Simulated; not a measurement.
# ZnGeO3: a trial structure relaxed, part 3 of 3

Aim: relax ZnGeO3 from this start, structure listed in a database for this formula (R3c, No. 161), and see where it ends.

DFT PBE, scalar-relativistic, plane waves, PAW. The steps go on from the part before.

### Step 4. A run with other settings

input.yaml

```yaml
crystal:
  lattice:
    - [2.5468670643, 1.4704343852, 4.4209788588]
    - [-2.5468670643, 1.4704343852, 4.4209788588]
    - [0.0, -2.9408687703, 4.4209788588]
  atoms:
    - { symbol: Zn, position: [0.27753, 0.27753, 0.27753] }
    - { symbol: Zn, position: [0.77753, 0.77753, 0.77753] }
    - { symbol: Ge, position: [0.501122, 0.501122, 0.501122] }
    - { symbol: Ge, position: [0.001122, 0.001122, 0.001122] }
    - { symbol: O, position: [0.727314, 0.126559, 0.364876] }
    - { symbol: O, position: [0.126559, 0.364876, 0.727314] }
    - { symbol: O, position: [0.364876, 0.727314, 0.126559] }
    - { symbol: O, position: [0.864876, 0.626559, 0.227314] }
    - { symbol: O, position: [0.626559, 0.227314, 0.864876] }
    - { symbol: O, position: [0.227314, 0.864876, 0.626559] }
basis:
  ecutwfc: 420
kpoints:
  mp_grid: { grid: [6, 6, 6] }
hamiltonian:
  xc: pbe
scf:
  occupations: { method: gaussian, width: 0.02 }
output:
  forces: true
  eigenvalues: true
  stress: true
relax:
  adjacent_minimum: "off"
  f_tol: 0.01
  max_steps: 80
  cell: { stress_tol: 0.05 }
total_charge: -1
```

Launch:

```bash
$ dft run input.yaml --threads 1 --pin off --max-ram 2560MiB --backend cpu --events-out ev --progress --plain --runs-dir out
```

Output, cut to the lines that bear on the results:

```text
Warning: RAYON_NUM_THREADS=1 ignored (pool sized by the plan → 1); use --threads N
[...]
Pseudopotentials: kind: paw
Pseudopotential: Zn, paw, valence charge 12, recommended cutoff 420 eV (normal), Zn.paw
Pseudopotential: Ge, paw, valence charge 14, recommended cutoff 420 eV (normal), Ge.paw
Pseudopotential: O, paw, valence charge 6, recommended cutoff 420 eV (normal), O.paw
Functional definition: PBE
[...]
Crystal: 10 atoms, lattice volume = 99.339 Å³
[...]
    - { symbol: O, position: [0.7228470397849824, 0.11107329753640949, 0.3734775072234089] }
    - { symbol: O, position: [0.11107329753640938, 0.3734775072234088, 0.7228470397849827] }
    - { symbol: O, position: [0.373477507223409, 0.7228470397849825, 0.11107329753640938] }
    - { symbol: O, position: [0.8734775072234091, 0.6110732975364096, 0.22284703978498266] }
    - { symbol: O, position: [0.6110732975364093, 0.2228470397849825, 0.8734775072234089] }
    - { symbol: O, position: [0.2228470397849825, 0.8734775072234089, 0.6110732975364095] }
```

It took 3.5 min on 1 thread of Arm Neoverse V2, shared host; peak memory 0.46 GiB.

### Step 5. Can this result be trusted?

The run converged and reported no error. Convergence says nothing about whether the input makes sense.

The suspect setting: total_charge is -1. With this charge the calculation describes a differently charged system.

The way back: delete total_charge (the default then holds).

| run | ending | energy change | pressure (GPa) | gap (eV) | force (eV/Å) | cycles | time |
| --- | --- | --- | --- | --- | --- | --- | --- |
| step 3 | converged | - | 0.0 | 1.36 | 0.00 | - | 92 s |
| altered | converged | not comparable | 0.0 | 0.00 | 0.00 | - | 3.5 min |

After a change of charge the difference of the totals has no physical meaning; the Fermi level moves into a band, so no gap parts filled from empty levels (it was 1.36 eV) and the final volume goes from 99.29 to 106.50 Å³. A charged periodic cell is neutralised by a uniform background, so its energy and pressure also depend on the cell's size. Cost: 3.5 min against 92 s.

### Step 6. Results

The summary covers parts 1 to 3.

Formation energies count from the elements, computed with the same settings in runs not shown here.

```
                          quantity                                                                        value
               cell (conventional)  a = 5.090 Å, b = 5.090 Å, c = 13.277 Å, α = 90.00°, β = 90.00°, γ = 120.00°
                       space group                                                                R3c (No. 161)
                            volume                                                                 9.93 Å³/atom
                   gap on the mesh                                                                      1.36 eV
formation energy from the elements                                                               -1.453 eV/atom
```

In words: The space group stayed R3c, and from the first guess the volume stayed at 9.93 Å³/atom. With -1.45 eV/atom it lies under the elements, which doesn't yet make it stable against other compounds of them.

The gaps are Kohn-Sham values of a semilocal functional, not quasiparticle or optical gaps. Such gaps usually fall short of the measured ones.
